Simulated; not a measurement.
# The cluster Li4S2+: structure and electronic state

Aim: characterise the cluster Li4S2+ as a doublet: its structure, frontier levels and distribution of charge and spin.

Method: UKS PBE0-D4/def2-TZVP; program: unnamed code, Gaussian basis.

Levels to be run: a search for the lowest solution at PBE0-D4/def2-SVP; a single point at PBE0-D4/def2-TZVP.

1 further run of the same task is left out (set aside as unsound or not needed). Runs told in other sessions of the task aren't counted.

## Step 1: The structure

The geometry is that of the doublet, from an earlier relaxation (PBE-D4/def2-TZVP). At that level it is the lowest of the isomers that a small search found.

6 atoms, charge 1, spin multiplicity 2.

Atoms are counted from 1 here; the program's logs count them from 0.

Bond lengths: Li1–S5 2.185 Å, Li2–S6 2.185 Å, Li3–S5 2.285 Å, Li3–S6 2.285 Å, Li4–S5 2.285 Å, Li4–S6 2.285 Å. Angles: S5–Li3–S6 105.7°, S5–Li4–S6 105.7°, Li1–S5–Li3 142.8°, Li1–S5–Li4 142.9°, Li3–S5–Li4 74.3°, Li2–S6–Li3 143.0°, Li2–S6–Li4 142.7°, Li3–S6–Li4 74.3°.

The ion is computed in the gas phase, without counter-ions or solvent.

Bonds by kind at the end (by distance):

| bond | count | shortest (Å) | longest (Å) |
| --- | --- | --- | --- |
| Li–S | 6 | 2.185 | 2.285 |

## Step 2: Searching for the lowest solution, PBE0-D4/def2-SVP

start.molden holds the orbitals of an earlier run on this state, given as this run's starting guess.

in.yaml

```yaml
crystal:
  periodic: [false, false, false]
  atoms:
    - {symbol: Li, position_ang: [-1.648591, 3.645003, 0.203520]}
    - {symbol: Li, position_ang: [1.647420, -3.647044, -0.174514]}
    - {symbol: Li, position_ang: [1.256510, 0.570640, -0.022279]}
    - {symbol: Li, position_ang: [-1.256090, -0.569344, 0.001351]}
    - {symbol: S, position_ang: [-0.750411, 1.657087, 0.083073]}
    - {symbol: S, position_ang: [0.751152, -1.656352, -0.091150]}
basis:
  gaussian: {orbitals: def2-SVP, initial_orbitals: start.molden}
total_charge: 1
magnetization: {spin_polarized: true, initial_magnetization: 1}
hamiltonian: {xc: pbe0, dispersion: d4}
output: {orbitals: {seedname: orbitals}}
```

Run with:

```bash
$ dft run in.yaml --threads 4 --pin off --events-out ev --progress --plain --max-ram 3916MiB
```

Standard output:

```text
Functional definition: PBE0
  name "PBE0"
  cite "Adamo & Barone, J. Chem. Phys. 110, 6158 (1999) doi:10.1063/1.478522"
  cite "Perdew, Burke & Ernzerhof, Phys. Rev. Lett. 77, 3865 (1996) doi:10.1103/PhysRevLett.77.3865"
  parent pbe
  parameter a = 0.25
  parameter kappa = 0.804
  parameter beta = 0.06672455060314922
  exchange = (1 - a)*pbe_x(kappa = kappa, mu = beta*pi^2/3) + a*exact_x
  correlation = pbe_c(beta = beta)
832 factors; integrals over basis functions are off by at most 3.7e-4 eV
mean field evaluation 1: about -22472.6146 eV, gradient 4.7e0 eV
mean field evaluation 2: about -22472.7036 eV, gradient 1.1e-1 eV
mean field evaluation 4: about -22472.7461 eV, gradient 4.9e-3 eV
mean field evaluation 8: about -22465.7714 eV, gradient 3.2e1 eV
mean field evaluation 16: about -22472.7461 eV, gradient 2.2e-2 eV
mean field evaluation 32: about -22472.6557 eV, gradient 1.2e0 eV
mean field -22472.74611559 eV, -825.8581871736 hartree, gradient 2.7e-5 eV, S^2 0.759299; 5 other end points of the search recorded, 0 dependent functions left out
reference -22472.74617185 eV, -825.8581892410 hartree; 22, 21 occupied and 50, 51 virtual orbitals, 832 factors
Total energy: -22472.86066903 eV, -825.8623969347 hartree
```

Run time: 2.3 s. Hardware: 4 threads of Arm Neoverse V1, shared host.

Report: HOMO -8.73 eV, LUMO -7.27 eV (over both spins); ⟨S²⟩ 0.759 (pure: 0.75).

## Step 3: Single point, PBE0-D4/def2-TZVP

in.yaml, as its differences from that of step 2:

```diff
@@ -10,3 +10,3 @@
 basis:
-  gaussian: {orbitals: def2-SVP, initial_orbitals: start.molden}
+  gaussian: {orbitals: def2-TZVP, initial_orbitals: start.molden}
 total_charge: 1
@@ -14,2 +14,3 @@
 hamiltonian: {xc: pbe0, dispersion: d4}
-output: {orbitals: {seedname: orbitals}}
+scf: {omitted_lower_state_checks: [starts]}
+output: {forces: true, orbitals: {seedname: orbitals}}
```

Launched as before.

Standard output (excerpt; [...] marks lines left out):

```text
Functional definition: PBE0
  name "PBE0"
  cite "Adamo & Barone, J. Chem. Phys. 110, 6158 (1999) doi:10.1063/1.478522"
  cite "Perdew, Burke & Ernzerhof, Phys. Rev. Lett. 77, 3865 (1996) doi:10.1103/PhysRevLett.77.3865"
  parent pbe
[...]
1058 factors; their error is unknown
[...]
mean field -22480.36918498 eV, -826.1383298063 hartree, gradient 2.7e-5 eV, S^2 0.760751; 0 other end points of the search recorded, 0 dependent functions left out
[...]
reference -22480.36923904 eV, -826.1383317933 hartree; 22, 21 occupied and 108, 109 virtual orbitals, 1058 factors
Total energy: -22480.48373622 eV, -826.1425394870 hartree
Atom 0 at    -1.648591     3.645003     0.203520 Å, force     0.014957    -0.033556    -0.001213 eV/Å
Atom 1 at     1.647420    -3.647044    -0.174514 Å, force    -0.014613     0.033736     0.001675 eV/Å
Atom 2 at     1.256510     0.570640    -0.022279 Å, force    -0.040291    -0.018891     0.000156 eV/Å
Atom 3 at    -1.256090    -0.569344     0.001351 Å, force     0.040363     0.018864    -0.000562 eV/Å
Atom 4 at    -0.750411     1.657087     0.083073 Å, force     0.039736    -0.087137    -0.005254 eV/Å
Atom 5 at     0.751152    -1.656352    -0.091150 Å, force    -0.040152     0.086985     0.005197 eV/Å
Dipole moment:    -0.001350    -0.001539     0.017323 e Å
Checks for a lower state left out: starts
```

It took 2.4 s on 4 threads of Arm Neoverse V1, shared host.

From the report: HOMO -8.84 eV, LUMO -7.42 eV (over both spins); ⟨S²⟩ 0.761 (pure: 0.75).

Mulliken charges, from this run's orbitals:

| atom | value (e) |
| --- | --- |
| Li1 | 0.82 |
| Li2 | 0.82 |
| Li3 | 0.77 |
| Li4 | 0.77 |
| S5 | -1.09 |
| S6 | -1.09 |

Mulliken spin populations:

| atom | value (e) |
| --- | --- |
| Li1 | 0.00 |
| Li2 | 0.00 |
| Li3 | -0.03 |
| Li4 | -0.03 |
| S5 | 0.54 |
| S6 | 0.54 |

Largest Mayer bond orders: S5–S6 0.42; Li1–S5 0.32; Li2–S6 0.32; Li3–S5 0.22; Li4–S6 0.22; Li3–S6 0.22; Li4–S5 0.22.

The fields below are evaluated on a grid from the run's orbitals.

Frontier orbitals at PBE0-D4/def2-TZVP (alpha spin), with the share of their density that lies nearest to each atom:

| orbital | energy (eV) | lies on |
| --- | --- | --- |
| HOMO | -10.10 | S5, S6 about 40 % each; Li3, Li4 about 8 % each |
| LUMO | -3.94 | Li1, Li2 about 40 % each |

ELF in a plane through or near 6 of the atoms.

Ten even steps from '0' (0.00) to '9' (1.00):
```
0000000000000000000000000000
0000000000000000000000000000
0000000000000000000000000000
0000000000100000010000000000
0000000012210000122100000000
0000001235530770355321000000
0000002567770990677652000000
0000000788882853888770000000
0000162687488008837860600000
0000798581758218473848960000
0000698493748128562859970000
0000160686488007847862700000
0000000678883582888870000000
0000002567760990777652000000
0000001235530860355321000000
0000000012210000122100000000
0000000000100000010000000000
0000000000000000000000000000
0000000000000000000000000000
0000000000000000000000000000
```
The map spans 13.2 Å across and 8.0 Å up, centred on the molecule. Atoms in the plane (x, y in Å): Li1 (4.0, 0.0), Li2 (-4.0, 0.0), Li3 (0.0, 1.4), Li4 (0.0, -1.4), S5 (1.8, 0.0), S6 (-1.8, 0.0).

On the surface of density 0.002 e/bohr³ the electrostatic potential runs from 2.19 V near S5 to 12.45 V near Li2.

The spin density lies nearest to S5, S6 about 46 % each.

## Step 4: Summary of results

| quantity | value |
| --- | --- |
| point group | D2h |
| commonest bond | Li–S, 6 of mean length 2.251 Å |
| HOMO, LUMO at PBE0-D4/def2-TZVP (over both spins) | -8.84, -7.42 eV |
| ⟨S²⟩ | 0.761 |

What this shows: No usable vibrations, so a minimum isn't proven. The alpha HOMO lies nearest to S5, S6 about 40 % each; Li3, Li4 about 8 % each and the alpha LUMO to Li1, Li2 about 40 % each (shares on a coarse grid); over both spins the HOMO and the LUMO of beta spin, not drawn, take the frontier's place. Whether this spin is the lowest isn't tested here.
